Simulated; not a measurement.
# KCo2As2 (I4/mmm): the volume at zero pressure, part 2 of 3

Where does the pressure of KCo2As2 (I4/mmm) vanish?

DFT r²SCAN, scalar-relativistic, plane waves, PAW. Earlier steps stand in the parts before.

## (3) Another level, run 2

Input file input.yaml:

```yaml
crystal:
  lattice:
    - [-1.8894389546, 1.8894389546, 6.8772719204]
    - [1.8894389546, -1.8894389546, 6.8772719204]
    - [1.8894389546, 1.8894389546, -6.8772719204]
  atoms:
    - { symbol: K, position: [0.0, 0.0, 0.0] }
    - { symbol: Co, position: [0.75, 0.25, 0.5], spin: 1.5 }
    - { symbol: Co, position: [0.25, 0.75, 0.5], spin: 1.5 }
    - { symbol: As, position: [0.34680491, 0.34680491, 0.0] }
    - { symbol: As, position: [0.65319509, 0.65319509, 0.0] }
basis:
  ecutwfc: 500
  ecutrho_ratio: 4
kpoints:
  mp_grid: { grid: [14, 14, 14] }
hamiltonian:
  xc: r2scan
scf:
  occupations: { method: gaussian, width: 0.05 }
output:
  forces: true
  stress: true
  eigenvalues: true
  populations: true
magnetization:
  spin_polarized: true
relax:
  f_tol: 0.02
  max_steps: 40
  cell: { stress_tol: 0.2, fix: [volume] }
```

Started as:

```console
> dft run input.yaml --threads 4 --pin off --max-ram 10240MiB --backend cpu --events-out ev --progress --plain --runs-dir out
```

Log:

```text
Warning: RAYON_NUM_THREADS=4 ignored (pool sized by the plan → 4); use --threads N
basis.fft_grid_basis auto: the FFT boxes are laid along the combinations [[1, 0, 1], [0, 1, 1], [0, 0, 1]] of the cell's own vectors, 3.779, 3.779 and 7.378 Å long. The dense box has 30×30×54 points. Along the cell's own vectors, as sized, it would have 54×54×54, 3.24 times as many. Of the 16 symmetry operations that the crystal satisfies within crystal.symmetry.tolerance (time reversal apart; of a slab, those that keep its plane) the dense box along the cell's own vectors carries 16, and the one as laid loses 12 of those. basis.fft_grid_basis: typed keeps the cell's own vectors: state it where this run's energies or levels are differenced outside the engine with another run's, or held beside a run that keeps those vectors.
Engine: dft, aarch64-unknown-linux-gnu
Pseudopotentials: kind: paw
Pseudopotential: K, paw, valence charge 9, recommended cutoff 500 eV (meta_gga), K.paw
Pseudopotential: Co, paw, valence charge 17, recommended cutoff 500 eV (meta_gga), Co.paw
Pseudopotential: As, paw, valence charge 15, recommended cutoff 500 eV (meta_gga), As.paw
Functional definition: r2SCAN
  parameter k0 = 0.174
  parameter k1 = 0.065
  parameter a1 = 4.9479
  exchange = r2scan_x(k0 = k0, k1 = k1, a1 = a1)
  correlation = r2scan_c
Crystal: 5 atoms, lattice volume = 98.207 Å³
Basis set: ecut = 500 eV, 2509 PW (Γ), FFT grids on a1+a3, a2+a3, a3, exchange–correlation on 120×120×216 points (64 copies of the dense FFT grid, shifted against one another)
Bands: 46, of which v1, the nominal top of the filled ones, is band 37 counted from 1 (36 counted from 0)
Symmetry: 16 space group operations
Space group: I4/mmm (ITA 139), of the structure as read, at distance tolerance 4.6e-5 Å
Magnetic group: BNS 139.531 (UNI 1191), of the structure as read, at distance tolerance 4.6e-5 Å
k-points: 244 of 2744
Non-local potential: K, projectors of the file, l = 0: 3, l = 1: 2, l = 2: 2
Non-local potential: Co, projectors of the file, l = 0: 3, l = 1: 2, l = 2: 3, l = 3: 1
Non-local potential: As, projectors of the file, l = 0: 2, l = 1: 2, l = 2: 3, l = 3: 1
PAW form: soft (Blöchl's): semilocal exchange-correlation on the pseudo side does not see the compensation charge
PAW frozen core: K, regenerated for the run's functional (the file was generated under x = pbe(κ = 0.804, μ = 0.2195149727645171), c = pbe(β = 0.06672455060314922))
PAW frozen core: Co, regenerated for the run's functional (the file was generated under x = pbe(κ = 0.804, μ = 0.2195149727645171), c = pbe(β = 0.06672455060314922))
PAW frozen core: As, regenerated for the run's functional (the file was generated under x = pbe(κ = 0.804, μ = 0.2195149727645171), c = pbe(β = 0.06672455060314922))
PAW one-centre angular grid: K, 302 points (default); XC on 160 Gauss nodes
PAW one-centre angular grid: Co, 590 points (default); XC on 160 Gauss nodes
PAW one-centre angular grid: As, 590 points (default); XC on 160 Gauss nodes
Initial density: superposition of atomic densities (chi_scale 0.1, normalization cell, long waves kept (reshape's long-wave potential 0.08 eV rms))
Starting moments: Σ|m| = 3 μB on 2 of 5 sites
Initial wavefunctions: pseudopotential atomic-orbital guess
Functional: x = r2scan, c = r2scan; τ floored in thin density (d = 2e-4 eV/Å³)
iter 1 solved again at ethr=1.95e-3 eV; its pass at ethr=3.10e-3 eV (dr2=1.43e0 eV) is discarded
SCF iter   1: F=—  HF=-21533.507124 eV  |F-HF|=—  |Δ(HF+E_count)|=         —  Δρ=1.99e-2 (↑1.81e-2 ↓1.99e-2)  dr2=1.31e0  dr2_τ=1.65e-2  dr2_m=4.08e-2  M=2.462 μB ∫|m|=2.940 μB  β_m=1.00  ethr=1.95e-3  ⟨swp⟩=2.9  Hψ=127419  notcnv=0
Mixer restart at iter 1: flushing history
preconditioner: auto → Kerker (q_TF=auto, 2.597 Å⁻¹)  [metal: Δε(μ)=0.002 eV  Ē_g=9.970 eV  σ=0.050 eV  W_gap=0.02  n_scr=32 (ndim 8)  ℏωp=22.2 eV  f_vac=0.019  D(μ)=5.90/eV (n_scr^D=50)]
spin=Collinear: Kerker preconditioning applied to the charge; magnetization (m = ρ↑ − ρ↓) channel mixes plain (no charge-response kernel on spin).
SCF iter   2: F=—  HF=-21534.028862 eV  |F-HF|=—  |Δ(HF+E_count)|=   5.22e-1  Δρ=2.03e-2 (↑1.62e-2 ↓2.03e-2)  dr2=1.38e0  dr2_τ=3.78e-3  dr2_m=8.91e-3  M=2.296 μB ∫|m|=2.904 μB  β_m=1.00  ethr=1.79e-3  ⟨swp⟩=3.1  Hψ=37512  notcnv=0  defer=1772  κ⁻¹=1.0e0(r=1)
SCF iter   3: F=—  HF=-21534.509391 eV  |F-HF|=—  |Δ(HF+E_count)|=   4.81e-1  Δρ=1.89e-2 (↑1.37e-2 ↓1.89e-2)  dr2=1.16e0  dr2_τ=3.50e-3  dr2_m=1.57e-2  M=2.203 μB ∫|m|=2.856 μB  β_m=1.00  ethr=1.79e-3  ⟨swp⟩=2.0  Hψ=28738  notcnv=0  defer=2015  κ⁻¹=4.9e-2(r=2)
SCF iter   4: F=—  HF=-21536.077526 eV  |F-HF|=—  |Δ(HF+E_count)|=    1.57e0  Δρ=1.08e-2 (↑7.27e-3 ↓1.08e-2)  dr2=5.81e-1  dr2_τ=1.37e-3  dr2_m=1.07e-2  M=1.655 μB ∫|m|=2.501 μB  β_m=1.00  ethr=1.59e-3  ⟨swp⟩=3.0  Hψ=34598  notcnv=0  defer=2049  κ⁻¹=9.8e-3(r=3)
SCF iter   5: F=—  HF=-21536.251690 eV  |F-HF|=—  |Δ(HF+E_count)|=   1.74e-1  Δρ=7.21e-3 (↑4.82e-3 ↓7.21e-3)  dr2=3.31e-1  dr2_τ=1.23e-3  dr2_m=5.44e-3  M=1.419 μB ∫|m|=2.241 μB  β_m=1.00  ethr=7.95e-4  ⟨swp⟩=2.1  Hψ=28974  notcnv=0  defer=2106  κ⁻¹=9.5e-3(r=4)
SCF iter   6: F=—  HF=-21536.398348 eV  |F-HF|=—  |Δ(HF+E_count)|=   1.47e-1  Δρ=9.43e-3 (↑9.43e-3 ↓2.29e-3)  dr2=4.83e-2  dr2_τ=5.83e-4  dr2_m=2.46e-2  M=0.946 μB ∫|m|=1.557 μB  β_m=1.00  ethr=4.54e-4  ⟨swp⟩=2.9  Hψ=32838  notcnv=0  defer=2106  κ⁻¹=1.6e-3(r=5)
SCF iter   7: F=—  HF=-21536.910721 eV  |F-HF|=—  |Δ(HF+E_count)|=         —  Δρ=4.16e-2 (↑4.16e-2 ↓3.44e-2)  dr2=5.53e-2  dr2_τ=1.23e-2  dr2_m=1.28e0  M=0.102 μB ∫|m|=0.405 μB  β_m=1.00  ethr=6.61e-5  ⟨swp⟩=2.1  Hψ=29442  notcnv=0  defer=2025
Mixer restart at iter 7: flushing history
SCF iter   8: F=—  HF=-21536.593769 eV  |F-HF|=—  |Δ(HF+E_count)|=   3.17e-1  Δρ=5.45e-3 (↑5.08e-3 ↓5.45e-3)  dr2=4.02e-3  dr2_τ=1.79e-4  dr2_m=2.39e-2  M=0.073 μB ∫|m|=0.221 μB  β_m=1.00  ethr=6.85e-5  ⟨swp⟩=2.5  Hψ=44305  notcnv=0  defer=2117
SCF iter   9: F=—  HF=-21536.594221 eV  |F-HF|=—  |Δ(HF+E_count)|=   4.52e-4  Δρ=1.81e-3 (↑1.56e-3 ↓1.81e-3)  dr2=2.84e-3  dr2_τ=5.50e-5  dr2_m=1.95e-3  M=0.064 μB ∫|m|=0.166 μB  β_m=1.00  ethr=5.50e-6  ⟨swp⟩=2.2  Hψ=45966  notcnv=0  defer=1915  κ⁻¹=1.0e0(r=1)
SCF iter  10: F=—  HF=-21536.594864 eV  |F-HF|=—  |Δ(HF+E_count)|=   6.43e-4  Δρ=9.04e-4 (↑6.78e-4 ↓9.04e-4)  dr2=1.95e-3  dr2_τ=1.31e-5  dr2_m=2.49e-4  M=0.054 μB ∫|m|=0.125 μB  β_m=1.00  ethr=3.89e-6  ⟨swp⟩=2.0  Hψ=29745  notcnv=0  defer=1961  κ⁻¹=1.2e-2(r=2)
SCF iter  11: F=—  HF=-21536.596713 eV  |F-HF|=—  |Δ(HF+E_count)|=   1.85e-3  Δρ=5.14e-4 (↑3.54e-4 ↓5.14e-4)  dr2=1.64e-3  dr2_τ=5.23e-6  dr2_m=1.10e-5  M=0.038 μB ∫|m|=0.079 μB  β_m=1.00  ethr=2.67e-6  ⟨swp⟩=2.0  Hψ=40972  notcnv=0  defer=1976  κ⁻¹=1.9e-3(r=3)
SCF iter  12: F=—  HF=-21536.596733 eV  |F-HF|=—  |Δ(HF+E_count)|=   2.03e-5  Δρ=5.06e-4 (↑3.38e-4 ↓5.06e-4)  dr2=1.60e-3  dr2_τ=5.19e-6  dr2_m=1.23e-5  M=0.038 μB ∫|m|=0.079 μB  β_m=1.00  ethr=2.25e-6  ⟨swp⟩=1.0  Hψ=22448  notcnv=0  defer=1976  κ⁻¹=2.9e-5(r=4)
SCF iter  13: F=—  HF=-21536.597258 eV  |F-HF|=—  |Δ(HF+E_count)|=   5.25e-4  Δρ=2.52e-4 (↑2.50e-4 ↓2.52e-4)  dr2=4.99e-4  dr2_τ=8.40e-6  dr2_m=2.57e-5  M=0.019 μB ∫|m|=0.036 μB  β_m=0.68  ethr=2.19e-6  ⟨swp⟩=2.0  Hψ=40826  notcnv=0  defer=1976  κ⁻¹=4.3e-6(r=5)
SCF iter  14: F=—  HF=-21536.597172 eV  |F-HF|=—  |Δ(HF+E_count)|=   8.55e-5  Δρ=2.95e-4 (↑1.87e-4 ↓2.95e-4)  dr2=1.36e-4  dr2_τ=1.25e-6  dr2_m=7.97e-6  M=0.009 μB ∫|m|=0.016 μB  β_m=0.62  ethr=6.84e-7  ⟨swp⟩=2.0  Hψ=28371  notcnv=0  defer=1976  κ⁻¹=4.3e-6(r=6)
SCF iter  15: F=—  HF=-21536.597296 eV  |F-HF|=—  |Δ(HF+E_count)|=   1.23e-4  Δρ=3.35e-4 (↑1.63e-4 ↓3.35e-4)  dr2=1.75e-4  dr2_τ=4.17e-7  dr2_m=7.72e-6  M=0.002 μB ∫|m|=0.006 μB  β_m=0.30  ethr=1.86e-7  ⟨swp⟩=2.0  Hψ=40293  notcnv=0  defer=1976  κ⁻¹=2.3e-6(r=7)
SCF iter  16: F=—  HF=-21536.597305 eV  |F-HF|=—  |Δ(HF+E_count)|=   9.11e-6  Δρ=1.37e-4 (↑9.98e-5 ↓1.37e-4)  dr2=4.16e-5  dr2_τ=2.38e-7  dr2_m=2.14e-6  M=0.002 μB ∫|m|=0.006 μB  β_m=0.30  ethr=1.86e-7  ⟨swp⟩=1.8  Hψ=24840  notcnv=0  defer=1976  κ⁻¹=1.4e-6(r=8)
SCF iter  17: F=—  HF=-21536.597312 eV  |F-HF|=—  |Δ(HF+E_count)|=   7.08e-6  Δρ=1.32e-4 (↑1.32e-4 ↓1.08e-4)  dr2=3.68e-5  dr2_τ=1.48e-7  dr2_m=1.41e-6  M=0.002 μB ∫|m|=0.005 μB  β_m=0.30  ethr=5.70e-8  ⟨swp⟩=2.0  Hψ=40280  notcnv=0  defer=1976  κ⁻¹=1.2e-5(r=8)
SCF iter  18: F=—  HF=-21536.597320 eV  |F-HF|=—  |Δ(HF+E_count)|=   7.92e-6  Δρ=6.65e-5 (↑5.70e-5 ↓6.65e-5)  dr2=7.64e-6  dr2_τ=5.18e-8  dr2_m=6.61e-7  M=0.002 μB ∫|m|=0.004 μB  β_m=1.00  ethr=5.04e-8  ⟨swp⟩=1.9  Hψ=24264  notcnv=0  defer=1976  κ⁻¹=1.1e-5(r=8)
SCF iter  19: F=—  HF=-21536.597324 eV  |F-HF|=—  |Δ(HF+E_count)|=   4.49e-6  Δρ=1.99e-5 (↑1.99e-5 ↓1.66e-5)  dr2=3.00e-7  dr2_τ=1.19e-8  dr2_m=2.42e-7  M=0.002 μB ∫|m|=0.004 μB  β_m=1.00  ethr=1.05e-8  ⟨swp⟩=2.0  Hψ=38784  notcnv=0  defer=1976  κ⁻¹=9.0e-6(r=8)
SCF iter  20: F=—  HF=-21536.597325 eV  |F-HF|=—  |Δ(HF+E_count)|=   2.84e-7  Δρ=1.27e-5 (↑8.15e-6 ↓1.27e-5)  dr2=2.04e-7  dr2_τ=2.08e-9  dr2_m=6.10e-8  M=0.002 μB ∫|m|=0.003 μB  β_m=1.00  ethr=4.11e-10  ⟨swp⟩=2.0  Hψ=40270  notcnv=0  defer=1976  κ⁻¹=2.5e-5(r=8)
SCF iter  21: F=—  HF=-21536.597325 eV  |F-HF|=—  |Δ(HF+E_count)|=   1.06e-8  Δρ=7.00e-6 (↑7.00e-6 ↓5.67e-6)  dr2=1.38e-7  dr2_τ=3.31e-10  dr2_m=2.07e-9  M=0.001 μB ∫|m|=0.003 μB  β_m=1.00  ethr=2.79e-10  ⟨swp⟩=2.0  Hψ=40291  notcnv=0  defer=1976  κ⁻¹=1.9e-5(r=8)
SCF iter  22: F=—  HF=-21536.597325 eV  |F-HF|=—  |Δ(HF+E_count)|=   2.02e-7  Δρ=5.24e-6 (↑5.24e-6 ↓3.42e-6)  dr2=1.39e-8  dr2_τ=2.21e-10  dr2_m=1.28e-8  M=0.001 μB ∫|m|=0.002 μB  β_m=1.00  ethr=1.89e-10  ⟨swp⟩=3.0  Hψ=40620  notcnv=0  defer=1976  κ⁻¹=1.5e-5(r=8)
SCF iter  23: F=—  HF=-21536.597325 eV  |F-HF|=—  |Δ(HF+E_count)|=   8.21e-8  Δρ=3.76e-6 (↑3.76e-6 ↓2.74e-6)  dr2=1.01e-8  dr2_τ=1.37e-10  dr2_m=5.95e-9  M=0.001 μB ∫|m|=0.002 μB  β_m=1.00  ethr=1.90e-11  ⟨swp⟩=2.0  Hψ=40323  notcnv=0  defer=1976  κ⁻¹=5.8e-6(r=8)
SCF iter  24: F=—  HF=-21536.597325 eV  |F-HF|=—  |Δ(HF+E_count)|=   7.35e-8  Δρ=2.78e-6 (↑2.14e-6 ↓2.78e-6)  dr2=3.03e-9  dr2_τ=6.82e-11  dr2_m=4.23e-9  M=0.001 μB ∫|m|=0.002 μB  β_m=1.00  ethr=1.38e-11  ⟨swp⟩=2.3  Hψ=40497  notcnv=0  defer=1976  κ⁻¹=1.9e-6(r=8)
SCF iter  25: F=—  HF=-21536.597325 eV  |F-HF|=—  |Δ(HF+E_count)|=   4.63e-8  Δρ=2.11e-6 (↑1.82e-6 ↓2.11e-6)  dr2=1.68e-9  dr2_τ=4.06e-11  dr2_m=2.97e-9  M=0.001 μB ∫|m|=0.002 μB  β_m=1.00  ethr=4.15e-12  ⟨swp⟩=2.9  Hψ=41112  notcnv=0  defer=1976  κ⁻¹=4.2e-6(r=8)
SCF iter  26: F=—  HF=-21536.597325 eV  |F-HF|=—  |Δ(HF+E_count)|=   3.70e-8  Δρ=1.81e-6 (↑1.81e-6 ↓1.06e-6)  dr2=1.94e-9  dr2_τ=1.72e-11  dr2_m=1.56e-9  M=0.001 μB ∫|m|=0.001 μB  β_m=1.00  ethr=2.29e-12  ⟨swp⟩=3.0  Hψ=42314  notcnv=0  defer=1976  κ⁻¹=8.6e-7(r=8)
SCF iter  27: F=—  HF=-21536.597325 eV  |F-HF|=—  |Δ(HF+E_count)|=   1.64e-8  Δρ=1.64e-6 (↑1.64e-6 ↓1.21e-6)  dr2=7.94e-10  dr2_τ=1.46e-11  dr2_m=1.67e-9  M=0.001 μB ∫|m|=0.001 μB  β_m=1.00  ethr=2.29e-12  ⟨swp⟩=2.2  Hψ=40432  notcnv=0  defer=1976  κ⁻¹=1.9e-5(r=8)
SCF iter  28: F=—  HF=-21536.597325 eV  |F-HF|=—  |Δ(HF+E_count)|=   3.58e-8  Δρ=1.01e-6 (↑1.01e-6 ↓7.79e-7)  dr2=2.88e-10  dr2_τ=7.07e-12  dr2_m=5.97e-10  M=0.000 μB ∫|m|=0.001 μB  β_m=1.00  ethr=1.09e-12  ⟨swp⟩=3.0  Hψ=46098  notcnv=0  defer=1976  κ⁻¹=8.8e-6(r=8)
SCF iter  29: F=—  HF=-21536.597325 eV  |F-HF|=—  |Δ(HF+E_count)|=   1.37e-8  Δρ=1.45e-6 (↑4.71e-7 ↓1.45e-6)  dr2=2.24e-9  dr2_τ=1.09e-11  dr2_m=4.54e-10  M=0.000 μB ∫|m|=0.000 μB  β_m=1.00  ethr=1.00e-12  ⟨swp⟩=7.9  Hψ=98084  notcnv=0  κ⁻¹=6.7e-5(r=8)
SCF iter  30: F=—  HF=-21536.597325 eV  |F-HF|=—  |Δ(HF+E_count)|=   3.26e-9  Δρ=1.15e-6 (↑2.11e-7 ↓1.15e-6)  dr2=1.35e-9  dr2_τ=6.48e-12  dr2_m=2.91e-10  M=0.000 μB ∫|m|=0.000 μB  β_m=1.00  ethr=1.00e-12  ⟨swp⟩=3.0  Hψ=59085  notcnv=0  κ⁻¹=9.0e-4(r=8)
SCF iter  31: F=—  HF=-21536.597325 eV  |F-HF|=—  |Δ(HF+E_count)|=   1.03e-9  Δρ=5.49e-7 (↑1.69e-7 ↓5.49e-7)  dr2=1.78e-10  dr2_τ=1.87e-12  dr2_m=1.10e-10  M=0.000 μB ∫|m|=0.000 μB  β_m=1.00  ethr=1.00e-12  ⟨swp⟩=3.0  Hψ=46237  notcnv=0  κ⁻¹=3.4e-4(r=8)
SCF iter  32: F=-21536.597325 eV  HF=-21536.597325 eV  |F-HF|=3.27e-11  |Δ(HF+E_count)|=  8.37e-11  Δρ=4.93e-7 (↑8.25e-8 ↓4.93e-7)  dr2=2.27e-10  dr2_τ=1.22e-12  dr2_m=5.80e-11  M=0.000 μB ∫|m|=0.000 μB  ethr=1.00e-12  ⟨swp⟩=2.0  Hψ=41916  notcnv=0
WARN: the starting moments were not kept: the SCF closed with an absolute magnetisation of 7.8e-5 μB, where they sum to 3 μB in size (2 sites). That is at most 0.1 of that sum. Measured as dr2_m measures the in/out step, that magnetisation stands 6.3e-9 eV from none, at or under the dr2_threshold of 1.0e-7 eV: it is no larger than a step whose dr2_m would equal this threshold. The system may hold no moment; this SCF shows only that its start led to no more than that. To try another start: raise the starting moments (crystal.atoms[].spin, magnetization.per_species, magnetization.initial_magnetization, or on a non-collinear deck that types none of these the spinor_matrix: blocks that start its atoms; where the total moment is fixed, keep their sum and leave initial_magnetization as it is; typed ones take the place of any that the run laid by itself, positive ones on a crystal's lanthanoids without a Hubbard term where scf.initial_density.shell_occupations: [] is typed) or, if the notice of its spin-set hold's release reads "site moments contracting" or "site moments show no strong build", lengthen the hold (scf.mixing.spin_hold: { on: { confirm: 4 } }). Each may lead to a state that holds a moment. A second SCF, from the converged charge density, with the starting moments and any scf.initial_density.shell_occupations laid on it anew, would have followed, and was not run: the deck does not ask for one (magnetization.retry_lost_moments is false, the default). To let it run, set magnetization.retry_lost_moments: true and run the deck again, where that key's refused combinations let it; where memory then withholds it, that run's warning says so.
SCF 1 converged in 32 iterations: F = -21536.597325 eV  dr2 = 2.27e-10
relax step   1: F+E_penalty+E_count = -21536.59732510 eV  Δ(F+E_penalty+E_count) = +0.000e0 eV  max|allowed force component| = 4.458e-1 eV/Å  Δτ_max = 0.0000 Å  P = -2.710 GPa  Ω = 98.207 Å³  fix = [volume]  reactions: volume -2.710 GPa  (32 SCF iters, dr2 threshold 1.00e-7 eV, accepted)
[... 24 lines left out ...]
relax step   2: F+E_penalty+E_count = -21536.61149421 eV  Δ(F+E_penalty+E_count) = -1.417e-2 eV  max|allowed force component| = 1.408e-1 eV/Å  Δτ_max = 0.0224 Å  P = -1.743 GPa  Ω = 98.207 Å³  energy of the carried Pulay correction = -1.629e-17 eV  fix = [volume]  reactions: volume -1.743 GPa  (15 SCF iters, dr2 threshold 5.00e-7 eV, accepted)
[... 20 lines left out ...]
relax step   3: F+E_penalty+E_count = -21536.61329574 eV  Δ(F+E_penalty+E_count) = -1.802e-3 eV  max|allowed force component| = 1.249e-2 eV/Å  Δτ_max = 0.0112 Å  P = -1.223 GPa  Ω = 98.207 Å³  energy of the carried Pulay correction = -1.629e-17 eV  fix = [volume]  reactions: volume -1.223 GPa  (14 SCF iters, dr2 threshold 5.00e-7 eV, accepted)
[... 20 lines left out ...]
relax step   4: F+E_penalty+E_count = -21536.61329716 eV  Δ(F+E_penalty+E_count) = -1.420e-6 eV  max|allowed force component| = 1.251e-2 eV/Å  Δτ_max = 0.0000 Å  P = -1.224 GPa  Ω = 98.207 Å³  fix = [volume]  reactions: volume -1.224 GPa  stress off target by 4.75e-2 GPa on what of the cell is left free  SCF on the basis re-selected at this cell (its energy is not comparable with the rows above)  (13 SCF iters)
basis re-selected at this cell: Δ(F+E_penalty+E_count) = -1.420e-6 eV, ΔP = -0.001 GPa vs the last step (what re-selecting the basis moved, of the pressure what is left beyond the Pulay correction that the steps carried, after the strain that the cell walked since its last selection, with what the two solves' SCF thresholds leave and, on support functions, any second-order correction that the steps lacked; it is no measure of the basis error at this ecutwfc). The dense FFT grid was sized anew with the basis: this SCF ran on 30×30×60 points, the steps before it on 30×30×54, so part of this shift can come from that change (see relax.cell in the input reference). This SCF's stress stands 4.75e-2 GPa from its target on what of the cell is left free (relax.cell.stress_tol is 2.00e-1 GPa) and its largest allowed force component is 1.25e-2 eV/Å (relax.f_tol is 2.00e-2 eV/Å): within both
SCF converged after 13 iterations
Stability not checked: this state was not tested for a lower state beside it, because the mixer in use, unlike msr1, does not test its closes by its own steps (another_mixer; see scf.mixing.algorithm and scf.lower_state_search)
Magnetization: 0.0002 μB (36.5001 up, 36.4999 down)
Absolute magnetization: 0.0003 μB (∫|ρ↑−ρ↓|, with the PAW one-centre terms)
Spin contamination: 0.0000 ħ² per cell (⟨S²⟩ above its minimum at these occupations)
Per-site moments (μB) at R_I (Å): [(-5.621463032690654e-7, 1.4134428047946777), (0.000105702880870188, 0.9454421527009027), (0.000105702880870197, 0.9454421527009027), (-3.808389834832893e-6, 0.9454421527009027), (-3.8083898347998757e-6, 0.9454421527009029)]
Free energy (F): -21536.613297 eV
Harris-Foulkes:  -21536.613297 eV  (|F-HF|=4.11e-10)
Internal energy: -21536.610866 eV  (E = F + TS)
E sigma→0 (E₀):  -21536.612082 eV
Entropy (-TS):   -0.002431 eV (-0.486 meV/atom)
Fermi energy:    10.513188 eV
--- Per-component energies (eV) ---
  E_band       = -1357.074523
  E_kinetic    = 1375.620830
  E_local      = -15520.482378  (includes V_loc(G=0)·N_el)
  E_nonlocal   = -406.810479
  E_hartree    = 7286.970505
  E_xc         = -598.721239
  E_vxc        = -816.775726  (∫ρ·V_xc dr)
  E_paw        = -7537.281084  (= ΣΔE_a)
  E_vpaw       = -612.177139  (= ΣTr[D̂ρ^β])
  E_aug_tail   = 0.000058  (compensation charges beyond the density's cutoff)
  E_vtau       = 49.606297  (kinetic-family band-sum trace: ∫τ·v_τ [+ j·A + Jᵃ·Aᵃ] dr)
  E_ewald      = -6132.205666
  E_core_change = -3.701413  (= ΣΔE_core)
  E_smearing   = -0.002431  (= −TS)
  E_closure    = 0.000000  (closes the sum)
  Σ components = -21536.613297   (vs F -21536.613297, Δ=0.00e0)
--- Forces (eV/Å), atoms counted from 1 ---
  atom   1  K     -0.00000000     0.00000000     0.00000000
  atom   2  Co     0.00000000     0.00000000     0.00000000
  atom   3  Co     0.00000000     0.00000000     0.00000000
  atom   4  As     0.00000000     0.00000000     0.01250777
  atom   5  As    -0.00000000     0.00000000    -0.01250777
  max |Σ_I F_I| component: 3.47e-18 eV/Å
--- Stress (GPa, compression-positive) ---
       -1.248145       0.000000       0.000000
        0.000000      -1.248145      -0.000000
        0.000000       0.000000      -1.176880
  P = ⅓ Tr σ = -1.2244 GPa (-12.244 kbar)
--- Band table (eV; the first three rows and the last of 488) ---
  k-point 0 ↑: bands = ["-88.0973", "-88.0813", "-50.0659", "-50.0659", "-49.9820", "-49.9820", "-49.8154", "-49.7964", "-25.9360", "-25.9332", "-25.9193", "-25.9193", "-25.9184", "-25.9182", "-25.9182", "-25.9167", "-25.8989", "-25.8988", "-22.0607", "-4.8373", "-4.7016", "-4.7016", "-2.8850", "-1.1267", "4.9880", "5.8600", "6.5611", "6.5611", "7.2986", "7.6558", "7.6558", "9.0567", "9.1515", "9.4677", "10.0841", "10.0841", "10.3312", "12.2772", "13.2107", "13.2107", "14.0178", "14.1407", "15.4833", "15.4854", "16.0952", "17.4151"]
[... 3 lines left out ...]
--- Relaxed structure (3 steps of the walk, 3 accepted, 1 SCFs on fresh bases) ---
  F+E_penalty+E_count = -21536.61329716 eV   max|allowed force component| = 1.251e-2 eV/Å   (the final SCF, on the basis selected at the relaxed cell)
  cell:  # Å, volume = 98.2069 Å³
    - [-1.8813240550875252, 1.8813240550875252, 6.936728697408892]
    - [1.8813240550875252, -1.8813240550875252, 6.936728697408892]
    - [1.8813240550875252, 1.8813240550875252, -6.936728697408892]
  atoms:
    - { symbol: K, position: [-7.654405467189253e-35, -3.699549332862631e-34, -4.797540611242436e-34] }
    - { symbol: Co, position: [0.75, 0.24999999999999997, 0.5] }
    - { symbol: Co, position: [0.24999999999999997, 0.75, 0.5] }
    - { symbol: As, position: [0.34436152109781226, 0.34436152109781226, -3.643888362542978e-34] }
    - { symbol: As, position: [0.6556384789021877, 0.6556384789021877, -1.524864149950419e-34] }
--- Löwdin populations: 5 sites ---
  site symbol       q [e]    m [muB]
     0      K      8.2574    -0.0000
     1     Co     16.5649     0.0001
     2     Co     16.5649     0.0001
     3     As     15.5470    -0.0000
     4     As     15.5470    -0.0000
  spilling = 0.007108 (of n_electrons = 73.000000)
```

It took 10 min on 4 threads of Arm Neoverse V1, shared host; peak memory 2.1 GiB.

The steps of the relaxation:

```csv
step,energy from step 1 (meV/atom),largest force component (eV/Å),pressure (GPa),volume (Å³/atom)
1,0.0,0.446,-2.71,19.641
2,-2.8,0.141,-1.74,19.641
3,-3.2,0.012,-1.22,19.641
4,-3.2,0.013,-1.22,19.641
```

Step 1 is the start. Step 4 repeats the geometry before it on a plane-wave basis chosen anew for the final cell, which leaves the energy as it was. The run keeps the 16 symmetry operations that it found, so it can't reach a distortion that breaks them.

This gives: volume 19.641 Å³/atom, pressure -1.22 GPa, a metal on this mesh, no moment left.

(Part 2 of 3 ends here.)
